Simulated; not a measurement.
# A point defect in InGa3N4: N on a Ga site, part 2 of 3

What does a N on a Ga site cost in InGa3N4, and how do its neighbours move? It is set in a cell of 32 host atoms, in the charges +2, +1, 0.

DFT PBE, scalar-relativistic, plane waves, PAW. Earlier steps stand in the parts before.

**7. The output, continued: N on a Ga site (c), charge +0, atoms relaxed at the host's cell**

The log, continued, cut to the lines that bear on the results:

```text
  atom  24  N      0.00000000    -0.00108237    -0.00278874
  atom  25  N      0.00000000     0.00144250    -0.00508833
  atom  26  N      0.00124924    -0.00072125    -0.00508833
  atom  27  N     -0.00124924    -0.00072125    -0.00508833
  atom  28  N      0.00000000     0.00000000     0.00544464
  atom  29  N      0.00000000    -0.00319193     0.00237873
  atom  30  N     -0.00276429     0.00159596     0.00237873
[...]
    - { symbol: N, position: [0.01081642225415208, 0.521632844508304, 0.31637507930291225] }
    - { symbol: N, position: [0.5, 0.5, 0.3163984842387702] }
    - { symbol: N, position: [-0.0011550291481438647, 0.001155029148143853, 0.7978597305887069] }
    - { symbol: N, position: [0.5023100582962877, 0.0011550291481438046, 0.7978597305887069] }
    - { symbol: N, position: [-0.0011550291481438046, 0.4976899417037122, 0.7978597305887069] }
    - { symbol: N, position: [0.5, 0.5, 0.7950126532573273] }
```

It took 86 s on 4 threads of Intel Xeon 6975P-C (Granite Rapids), shared host; peak memory 1.7 GiB.

Relaxation path:

```tsv
step	energy from step 1 (eV/cell)	largest force component (eV/Å)
1	0.0000	1.2895
2	-0.1624	1.4587
3	-0.6995	2.0881
4x	-0.5202	8.7241
5	-1.1696	2.1677
6	-1.2894	3.6718
7	-1.3189	1.1281
8	-1.4547	0.6972
9	-1.4636	0.1929
10	-1.4691	0.0406
11	-1.4693	0.0170
```

Step 1 is the start. 1 step was tried and not accepted (4; marked x where the table lists them).

Largest move: N17, 0.40 Å.

For the maps the cell is shifted so that the defect's site lies at its middle.

Density in a lattice plane of the grid's cell (edges 6.61 and 10.83 Å, at 0.490 of the third edge), which holds N and Ga.

Ten even steps from ' ' (0.03 e/Å³) to '@' (42.27 e/Å³):
```
                            
                            
                            
                            
                            
                            
                            
                            
##..                        
::                          
                            
                            
                            
                            
                            
                            
                            
                            
..            ..            
@@::          @@::          
```
Columns run along the first of these edges and rows up along the second, over one cell in 14 and 20 even steps from the bottom left corner. Atoms in the plane (fractional): N at (0.51, 0.50), Ga at (0.01, 0.53), Ga at (0.51, 0.01), Ga at (0.01, 0.01), N at (0.51, 0.39), N at (0.01, 0.35), N at (0.51, 0.83), N at (0.01, 0.83).

ELF in the same plane.

Ten even steps from '0' (0.01) to '9' (0.92):
```
12100121211012
87400368740037
37721683772168
58721584872158
76322267732226
00111111111110
11233100003421
22365115214642
00254299943531
01221372651211
33200278830013
88610570671048
16721497861158
78422145412238
43222110012213
00112100012210
00123210113310
22356422235642
01266310126631
10234211023321
```
Columns run along the first of these edges and rows up along the second, over one cell in 14 and 20 even steps from the bottom left corner. Atoms in the plane (fractional): N at (0.51, 0.50), Ga at (0.01, 0.53), Ga at (0.51, 0.01), Ga at (0.01, 0.01), N at (0.51, 0.39), N at (0.01, 0.35), N at (0.51, 0.83), N at (0.01, 0.83).

Both are smooth fields of the valence electrons: close to the nuclei they are not physical.

Outside the cores ELF peaks at 0.92 beside N, off the lines to its neighbours, 0.5 Å from N; 0.86 on the N–Ga line, 0.7 Å from N; 0.85 in the shell around N, 0.6 Å from N.

**8. Changing settings: dispersion d3bjatm, scf.algorithm density_mixing**

The input, input.yaml:

```yaml
crystal:
  lattice:
    - [-3.3035262119, 5.7218752431, 0.0]
    - [-3.3035262119, -5.7218752431, 0.0]
    - [0.0, 0.0, 10.8308181297]
  atoms:
    - { symbol: In, position: [0.0020886861, -0.0020886861, 0.9987569196] }
    - { symbol: In, position: [0.4958226277, -0.0020886861, 0.9987569196] }
    - { symbol: In, position: [0.0020886861, 0.5041773723, 0.9987569196] }
    - { symbol: In, position: [0.5, 0.5, 0.9949841345] }
    - { symbol: "N", position: [0.8333333333, 0.1666666667, 0.2305024033] }
    - { symbol: Ga, position: [0.3332176221, 0.1664352442, 0.2621646995] }
    - { symbol: Ga, position: [0.8335647558, 0.6667823779, 0.2621646995] }
    - { symbol: Ga, position: [0.3332176221, 0.6667823779, 0.2621646995] }
    - { symbol: Ga, position: [0.8333333333, 0.1666666667, 0.7350857938] }
    - { symbol: Ga, position: [0.3340116954, 0.1680233908, 0.7365492064] }
    - { symbol: Ga, position: [0.8319766092, 0.6659883046, 0.7365492064] }
    - { symbol: Ga, position: [0.3340116954, 0.6659883046, 0.7365492064] }
    - { symbol: Ga, position: [-0.0006664935, 0.0006664935, 0.4938404857] }
    - { symbol: Ga, position: [0.501332987, 0.0006664935, 0.4938404857] }
    - { symbol: Ga, position: [-0.0006664935, 0.498667013, 0.4938404857] }
    - { symbol: Ga, position: [0.5, 0.5, 0.4988412131] }
    - { symbol: "N", position: [0.8333333333, 0.1666666667, 0.1163185574] }
    - { symbol: "N", position: [0.3344216075, 0.168843215, 0.0791413486] }
    - { symbol: "N", position: [0.831156785, 0.6655783925, 0.0791413486] }
    - { symbol: "N", position: [0.3344216075, 0.6655783925, 0.0791413486] }
    - { symbol: "N", position: [0.8333333333, 0.1666666667, 0.5549946192] }
    - { symbol: "N", position: [0.3333780994, 0.1667561988, 0.557001244] }
    - { symbol: "N", position: [0.8332438012, 0.6666219006, 0.557001244] }
    - { symbol: "N", position: [0.3333780994, 0.6666219006, 0.557001244] }
    - { symbol: "N", position: [0.0108164223, -0.0108164223, 0.3163750793] }
    - { symbol: "N", position: [0.4783671555, -0.0108164223, 0.3163750793] }
    - { symbol: "N", position: [0.0108164223, 0.5216328445, 0.3163750793] }
    - { symbol: "N", position: [0.5, 0.5, 0.3163984842] }
    - { symbol: "N", position: [-0.0011550291, 0.0011550291, 0.7978597306] }
    - { symbol: "N", position: [0.5023100583, 0.0011550291, 0.7978597306] }
    - { symbol: "N", position: [-0.0011550291, 0.4976899417, 0.7978597306] }
    - { symbol: "N", position: [0.5, 0.5, 0.7950126533] }
  host:
    lattice:
      - [3.3035262119, 0.0, 0.0]
      - [-1.6517631059, 2.8609376216, 0.0]
      - [0.0, 0.0, 10.8308181297]
    atoms:
      - { symbol: In, position: [0.0, 0.0, 0.9983060653] }
      - { symbol: Ga, position: [0.6666666667, 0.3333333333, 0.2591845611] }
      - { symbol: Ga, position: [0.6666666667, 0.3333333333, 0.7380415982] }
      - { symbol: Ga, position: [0.0, 0.0, 0.4984914258] }
      - { symbol: "N", position: [0.6666666667, 0.3333333333, 0.079579219] }
      - { symbol: "N", position: [0.6666666667, 0.3333333333, 0.5560907957] }
      - { symbol: "N", position: [0.0, 0.0, 0.3166178554] }
      - { symbol: "N", position: [0.0, 0.0, 0.7954894794] }
basis:
  ecutwfc: 420
  xc_grid: 2
kpoints:
  mp_grid: { grid: [3, 3, 2], shift: [0.0, 0.0, 0.5] }
hamiltonian:
  xc: pbe
  dispersion: d3bjatm
scf:
  occupations: { method: gaussian, width: 0.01 }
  algorithm: density_mixing
output:
  forces: true
  eigenvalues: true
```

Run with:

```console
dft run input.yaml --threads 4 --pin off --max-ram 10240MiB --backend cpu --events-out ev --progress --plain --runs-dir out
```

Output, cut to the lines that bear on the results:

```text
Warning: RAYON_NUM_THREADS=4 ignored (pool sized by the plan → 4); use --threads N
[...]
[... 5 set-up lines as earlier in the session ...]
[...]
Crystal: 32 atoms, lattice volume = 409.456 Å³
[...]
--- Forces (eV/Å), atoms counted from 1 ---
  atom   1  In     0.00000000     0.00851417    -0.00992406
  atom   2  In     0.00737349    -0.00425708    -0.00992406
  atom   3  In    -0.00737349    -0.00425708    -0.00992406
  atom   4  In     0.00000000    -0.00000000     0.00272495
  atom   5  N      0.00000000    -0.00000000    -0.01636871
  atom   6  Ga    -0.00570480    -0.00329367     0.00193572
  atom   7  Ga     0.00570480    -0.00329367     0.00193572
  atom   8  Ga     0.00000000     0.00658734     0.00193572
[...]
--- Band table (eV) ---
[...]
```

It took 8.5 s on 4 threads of Intel Xeon 6975P-C (Granite Rapids), shared host; peak memory 1.6 GiB.

```tsv
run	ending	energy change	gap (eV)	force (eV/Å)	cycles	time
step 6	converged	0	0.00	0.02	-	86 s
variant	converged	-221.7 meV/atom (offset of the dispersion model)	0.00	0.02	22	8.5 s
```

Changing the dispersion term and solver moves the energy by -221.7 meV/atom. The dispersion term adds attraction between atoms.

**9. Relaxing the defect, charge +1**

The start comes from the relaxed geometry of the nearest charge.

The input, input.yaml:

```yaml
crystal:
  lattice:
    - [-3.3035262119, 5.7218752431, 0.0]
    - [-3.3035262119, -5.7218752431, 0.0]
    - [0.0, 0.0, 10.8308181297]
  atoms:
    - { symbol: In, position: [0.0020886861, -0.0020886861, 0.9987569196] }
    - { symbol: In, position: [0.4958226277, -0.0020886861, 0.9987569196] }
    - { symbol: In, position: [0.0020886861, 0.5041773723, 0.9987569196] }
    - { symbol: In, position: [0.5, 0.5, 0.9949841345] }
    - { symbol: "N", position: [0.8333333333, 0.1666666667, 0.2305024033], spin: 0.2 }
    - { symbol: Ga, position: [0.3332176221, 0.1664352442, 0.2621646995] }
    - { symbol: Ga, position: [0.8335647558, 0.6667823779, 0.2621646995] }
    - { symbol: Ga, position: [0.3332176221, 0.6667823779, 0.2621646995] }
    - { symbol: Ga, position: [0.8333333333, 0.1666666667, 0.7350857938] }
    - { symbol: Ga, position: [0.3340116954, 0.1680233908, 0.7365492064] }
    - { symbol: Ga, position: [0.8319766092, 0.6659883046, 0.7365492064] }
    - { symbol: Ga, position: [0.3340116954, 0.6659883046, 0.7365492064] }
    - { symbol: Ga, position: [-0.0006664935, 0.0006664935, 0.4938404857] }
    - { symbol: Ga, position: [0.501332987, 0.0006664935, 0.4938404857] }
    - { symbol: Ga, position: [-0.0006664935, 0.498667013, 0.4938404857] }
    - { symbol: Ga, position: [0.5, 0.5, 0.4988412131] }
    - { symbol: "N", position: [0.8333333333, 0.1666666667, 0.1163185574], spin: 0.2 }
    - { symbol: "N", position: [0.3344216075, 0.168843215, 0.0791413486] }
    - { symbol: "N", position: [0.831156785, 0.6655783925, 0.0791413486] }
    - { symbol: "N", position: [0.3344216075, 0.6655783925, 0.0791413486] }
    - { symbol: "N", position: [0.8333333333, 0.1666666667, 0.5549946192] }
    - { symbol: "N", position: [0.3333780994, 0.1667561988, 0.557001244] }
    - { symbol: "N", position: [0.8332438012, 0.6666219006, 0.557001244] }
    - { symbol: "N", position: [0.3333780994, 0.6666219006, 0.557001244] }
    - { symbol: "N", position: [0.0108164223, -0.0108164223, 0.3163750793], spin: 0.2 }
    - { symbol: "N", position: [0.4783671555, -0.0108164223, 0.3163750793], spin: 0.2 }
    - { symbol: "N", position: [0.0108164223, 0.5216328445, 0.3163750793], spin: 0.2 }
    - { symbol: "N", position: [0.5, 0.5, 0.3163984842] }
    - { symbol: "N", position: [-0.0011550291, 0.0011550291, 0.7978597306] }
    - { symbol: "N", position: [0.5023100583, 0.0011550291, 0.7978597306] }
    - { symbol: "N", position: [-0.0011550291, 0.4976899417, 0.7978597306] }
    - { symbol: "N", position: [0.5, 0.5, 0.7950126533] }
  host:
    lattice:
      - [3.3035262119, 0.0, 0.0]
      - [-1.6517631059, 2.8609376216, 0.0]
      - [0.0, 0.0, 10.8308181297]
    atoms:
      - { symbol: In, position: [0.0, 0.0, 0.9983060653] }
      - { symbol: Ga, position: [0.6666666667, 0.3333333333, 0.2591845611] }
      - { symbol: Ga, position: [0.6666666667, 0.3333333333, 0.7380415982] }
      - { symbol: Ga, position: [0.0, 0.0, 0.4984914258] }
      - { symbol: "N", position: [0.6666666667, 0.3333333333, 0.079579219] }
      - { symbol: "N", position: [0.6666666667, 0.3333333333, 0.5560907957] }
      - { symbol: "N", position: [0.0, 0.0, 0.3166178554] }
      - { symbol: "N", position: [0.0, 0.0, 0.7954894794] }
total_charge: 1
basis:
  ecutwfc: 420
  xc_grid: 2
kpoints:
  mp_grid: { grid: [3, 3, 2], shift: [0.0, 0.0, 0.5] }
hamiltonian:
  xc: pbe
scf:
  occupations: { method: gaussian, width: 0.01 }
output:
  forces: true
  stress: false
  eigenvalues: true
  populations: true
  charged_corrections:
    defect_position: [0.83333333, 0.16666667, 0.25918456]
    epsilon: [[12.1718, 0.0, 0.0], [0.0, 12.1718, 0.0], [0.0, 0.0, 12.6551]]
  write_density: true
  write_potential: true
  elf: true
  volumetric_format: npy
magnetization:
  spin_polarized: true
relax:
  adjacent_minimum: "off"
  f_tol: 0.025
  max_steps: 45
```

Run with:

```console
dft run input.yaml --threads 4 --pin off --max-ram 10240MiB --backend cpu --events-out ev --progress --plain --runs-dir out
```

Output, cut to the lines that bear on the results:

```text
Warning: RAYON_NUM_THREADS=4 ignored (pool sized by the plan → 4); use --threads N
[...]
[... 5 set-up lines as earlier in the session ...]
[...]
Crystal: 32 atoms, lattice volume = 409.456 Å³
[...]
relax step   1: F+E_penalty+E_count = -70543.26972791 eV  Δ(F+E_penalty+E_count) = +0.000e0 eV  max|allowed force component| = 1.584e0 eV/Å  Δτ_max = 0.0000 Å  (17 SCF iters, dr2 threshold 1.56e-5 eV, accepted)
[...]
relax step   2: F+E_penalty+E_count = -70543.35316589 eV  Δ(F+E_penalty+E_count) = -8.344e-2 eV  max|allowed force component| = 9.576e-1 eV/Å  Δτ_max = 0.0414 Å  (6 SCF iters, dr2 threshold 1.00e-4 eV, accepted)
```

**10. The output, continued: N on a Ga site (c), charge +1, atoms relaxed at the host's cell**

Output, continued, cut to the lines that bear on the results:

```text
SCF iter   1: F=—  HF=-70543.372143 eV  |F-HF|=—  |Δ(HF+E_count)|=         —  Δρ=1.28e-3 (↑1.24e-3 ↓1.28e-3)  dr2=1.52e-2  dr2_m=1.16e-4  M=0.556 μB ∫|m|=0.663 μB  β_m=0.30  ethr=5.31e-5  ⟨swp⟩=3.0  Hψ=2974  notcnv=0  defer=224
[...]
spin=Collinear: Resta preconditioning applied to the charge; magnetization (m = ρ↑ − ρ↓) channel mixes plain (no charge-response kernel on spin).
[...]
  F Makov-Payne    = -70543.170434  (F + E_corr1; no measured alignment; for a localised charge, not one spread in a band: unchecked)
  no potential alignment in this run, which stands beside a crystal: run the host's input off dft write-host-input, and read the two finished runs by dft place-levels (neither reads a slab, a wire or a sheet, whose cell leaves a vacuum)
--- Band table (eV; the first three rows and the last of 8) ---
[...]
```

**11. The log goes on: N on a Ga site (c), charge +1, atoms relaxed at the host's cell**

The log, continued:

```text
[... 3 lines left out ...]
--- Relaxed structure (6 steps of the walk, 6 accepted, 0 SCFs on fresh bases) ---
  F+E_penalty+E_count = -70543.36968479 eV   max|allowed force component| = 1.153e-2 eV/Å
  atoms:
    - { symbol: In, position: [0.004441264907431334, -0.004441264907431359, 0.9972600845068466] }
    - { symbol: In, position: [0.4911174701851373, -0.004441264907431408, 0.9972600845068466] }
    - { symbol: In, position: [0.004441264907431297, 0.5088825298148627, 0.9972600845068466] }
    - { symbol: In, position: [0.49999999999999994, 0.49999999999999983, 0.9930754767892317] }
    - { symbol: N, position: [0.8333333333333334, 0.16666666666666663, 0.23247056426151455] }
    - { symbol: Ga, position: [0.3347599823448036, 0.16951996468960712, 0.2613037366222843] }
    - { symbol: Ga, position: [0.8304800353103928, 0.6652400176551961, 0.2613037366222843] }
    - { symbol: Ga, position: [0.3347599823448035, 0.6652400176551962, 0.2613037366222843] }
    - { symbol: Ga, position: [0.8333333333333334, 0.16666666666666663, 0.7351431956845887] }
    - { symbol: Ga, position: [0.334310184716389, 0.16862036943277808, 0.7362526007852978] }
    - { symbol: Ga, position: [0.831379630567222, 0.6656898152836109, 0.7362526007852978] }
    - { symbol: Ga, position: [0.33431018471638896, 0.6656898152836108, 0.7362526007852978] }
    - { symbol: Ga, position: [-0.0009250199856603771, 0.000925019985660383, 0.4958051688840169] }
    - { symbol: Ga, position: [0.5018500399713209, 0.0009250199856604135, 0.4958051688840169] }
    - { symbol: Ga, position: [-0.0009250199856603858, 0.49814996002867906, 0.4958051688840169] }
    - { symbol: Ga, position: [0.49999999999999994, 0.49999999999999983, 0.49958670888194917] }
    - { symbol: N, position: [0.8333333333333334, 0.16666666666666663, 0.1207209946054985] }
    - { symbol: N, position: [0.3350416545823065, 0.170083309164613, 0.07909654915966034] }
    - { symbol: N, position: [0.8299166908353871, 0.6649583454176934, 0.07909654915966034] }
    - { symbol: N, position: [0.33504165458230656, 0.6649583454176935, 0.07909654915966034] }
    - { symbol: N, position: [0.8333333333333334, 0.16666666666666663, 0.5550075025566844] }
    - { symbol: N, position: [0.3330301646645346, 0.16606032932906922, 0.5564232745309133] }
    - { symbol: N, position: [0.8339396706709309, 0.6669698353354653, 0.5564232745309133] }
    - { symbol: N, position: [0.33303016466453467, 0.6669698353354654, 0.5564232745309133] }
    - { symbol: N, position: [0.00956968083341176, -0.009569680833411781, 0.3160917301995891] }
    - { symbol: N, position: [0.4808606383331764, -0.009569680833411781, 0.3160917301995891] }
    - { symbol: N, position: [0.009569680833411753, 0.5191393616668234, 0.3160917301995891] }
    - { symbol: N, position: [0.49999999999999994, 0.49999999999999983, 0.3166578115366659] }
    - { symbol: N, position: [-0.0014716744761541834, 0.0014716744761541752, 0.7979429468507597] }
    - { symbol: N, position: [0.5029433489523085, 0.00147167447615415, 0.7979429468507597] }
    - { symbol: N, position: [-0.0014716744761542055, 0.49705665104769153, 0.7979429468507597] }
    - { symbol: N, position: [0.49999999999999994, 0.49999999999999983, 0.7940134709657612] }
--- Löwdin populations: 32 sites ---
  site symbol       q [e]    m [muB]
     0     In     12.0876    -0.0001
     1     In     12.0876    -0.0001
     2     In     12.0876    -0.0001
     3     In     12.0760    -0.0000
     4      N      4.8274     0.0488
     5     Ga     12.2110    -0.0047
     6     Ga     12.2110    -0.0047
     7     Ga     12.2110    -0.0047
     8     Ga     12.2437     0.0002
     9     Ga     12.2416     0.0001
    10     Ga     12.2416     0.0001
    11     Ga     12.2416     0.0001
    12     Ga     12.2110    -0.0011
    13     Ga     12.2110    -0.0011
    14     Ga     12.2110    -0.0011
    15     Ga     12.2172     0.0010
    16      N      5.2588    -0.0148
    17      N      5.8015    -0.0028
    18      N      5.8015    -0.0028
    19      N      5.8015    -0.0028
    20      N      5.6924     0.0056
    21      N      5.7003     0.0026
    22      N      5.7003     0.0026
    23      N      5.7003     0.0026
    24      N      5.5787     0.1759
    25      N      5.5787     0.1759
    26      N      5.5787     0.1759
    27      N      5.7022     0.0001
    28      N      5.7078     0.0008
    29      N      5.7078     0.0008
    30      N      5.7078     0.0008
    31      N      5.7246     0.0007
  spilling = 0.002291 (of n_electrons = 279.000000)
```

It took 88 s on 4 threads of Intel Xeon 6975P-C (Granite Rapids), shared host; peak memory 1.8 GiB.

Relaxation path:

```tsv
step	energy from step 1 (eV/cell)	largest force component (eV/Å)
1	0.0000	1.5845
2	-0.0834	0.9576
3	-0.0981	0.3737
4	-0.0998	0.0423
5	-0.1000	0.0283
6	-0.1000	0.0115
```

Step 1 is the start.

Largest move: N17, 0.05 Å.

Total moment 0.56 μB. The largest moments inside atomic spheres (μB): N25 (0.13), N26 (0.13), N27 (0.13).

The maps below use the cell's axes, with the origin moved to put the defect at the centre.

Density in a lattice plane of the grid's cell (edges 6.61 and 10.83 Å, at 0.490 of the third edge), which holds N and Ga.

Values in e/Å³, 12 rows by 8 columns:
```
 0.79  0.27  0.06  0.20  0.77  0.27  0.06  0.20
 3.54  0.92  0.18  0.60  3.53  0.92  0.18  0.60
 0.57  0.29  0.31  0.27  0.61  0.30  0.31  0.26
 0.08  0.10  0.15  0.06  0.04  0.06  0.14  0.11
 3.20  0.48  0.32  0.17  0.50  0.19  0.29  0.39
12.78  0.54  0.10  0.41  3.59  0.70  0.10  0.34
 1.27  0.34  0.05  0.43  3.78  0.71  0.05  0.24
 3.38  0.88  0.23  0.30  1.30  0.40  0.22  0.60
 0.25  0.25  0.49  0.16  0.06  0.13  0.48  0.25
 0.08  0.08  0.15  0.09  0.07  0.08  0.15  0.09
 0.67  0.30  0.40  0.28  0.63  0.30  0.40  0.28
41.12  0.81  0.20  0.49 42.24  0.81  0.20  0.48
```
Columns run along the first of these edges and rows up along the second, over one cell in 8 and 12 even steps from the bottom left corner. Atoms in the plane (fractional): N at (0.51, 0.51), Ga at (0.01, 0.53), Ga at (0.51, 0.01), Ga at (0.01, 0.01), N at (0.51, 0.39), N at (0.01, 0.35), N at (0.51, 0.83), N at (0.01, 0.83).

ELF in the same plane.

Values, 12 rows by 8 columns:
```
0.54 0.36 0.04 0.29 0.53 0.35 0.04 0.30
0.09 0.78 0.16 0.71 0.10 0.77 0.16 0.71
0.68 0.43 0.20 0.35 0.70 0.46 0.20 0.34
0.06 0.11 0.29 0.07 0.02 0.05 0.29 0.13
0.11 0.25 0.59 0.16 0.84 0.24 0.55 0.29
0.04 0.20 0.16 0.53 0.17 0.66 0.13 0.20
0.85 0.57 0.04 0.58 0.32 0.67 0.03 0.45
0.26 0.74 0.15 0.38 0.81 0.54 0.14 0.65
0.43 0.24 0.26 0.14 0.06 0.12 0.26 0.20
0.05 0.10 0.24 0.16 0.07 0.14 0.25 0.12
0.21 0.27 0.62 0.33 0.21 0.27 0.62 0.33
0.15 0.19 0.38 0.21 0.14 0.19 0.39 0.21
```
Columns run along the first of these edges and rows up along the second, over one cell in 8 and 12 even steps from the bottom left corner. Atoms in the plane (fractional): N at (0.51, 0.51), Ga at (0.01, 0.53), Ga at (0.51, 0.01), Ga at (0.01, 0.01), N at (0.51, 0.39), N at (0.01, 0.35), N at (0.51, 0.83), N at (0.01, 0.83).

Both are smooth fields of the valence electrons: close to the nuclei they are not physical.

Spin density (up less down) in a lattice plane of the grid's cell (edges 6.61 and 10.83 Å, at 0.490 of the third edge), which holds N and Ga.

Values in e/Å³, 12 rows by 8 columns:
```
0.00 0.00 0.00 0.00 0.00 0.00 0.00 0.00
0.00 0.00 0.00 0.00 0.00 0.00 0.00 0.00
0.00 0.00 0.00 0.00 0.00 0.00 0.00 0.00
0.00 0.00 0.00 0.00 0.00 0.00 0.00 0.00
0.00 0.00 0.01 0.00 0.02 0.00 0.01 0.00
0.00 0.00 0.00 0.00 0.05 0.00 0.00 0.00
0.00 0.00 0.00 0.00 0.01 0.00 0.00 0.00
0.00 0.00 0.00 0.00 0.01 0.00 0.00 0.00
0.00 0.00 0.00 0.00 0.00 0.00 0.00 0.00
0.00 0.00 0.00 0.00 0.00 0.00 0.00 0.00
0.00 0.00 0.00 0.00 0.00 0.00 0.00 0.00
0.00 0.00 0.00 0.00 0.00 0.00 0.00 0.00
```
Columns run along the first of these edges and rows up along the second, over one cell in 8 and 12 even steps from the bottom left corner. Atoms in the plane (fractional): N at (0.51, 0.51), Ga at (0.01, 0.53), Ga at (0.51, 0.01), Ga at (0.01, 0.01), N at (0.51, 0.39), N at (0.01, 0.35), N at (0.51, 0.83), N at (0.01, 0.83).

Outside the cores ELF peaks at 0.92 beside N, off the lines to its neighbours, 0.6 Å from N; 0.87 on the N–Ga line, 0.7 Å from N; 0.85 in the shell around N, 0.6 Å from N.

(Continued in part 3 of 3.)
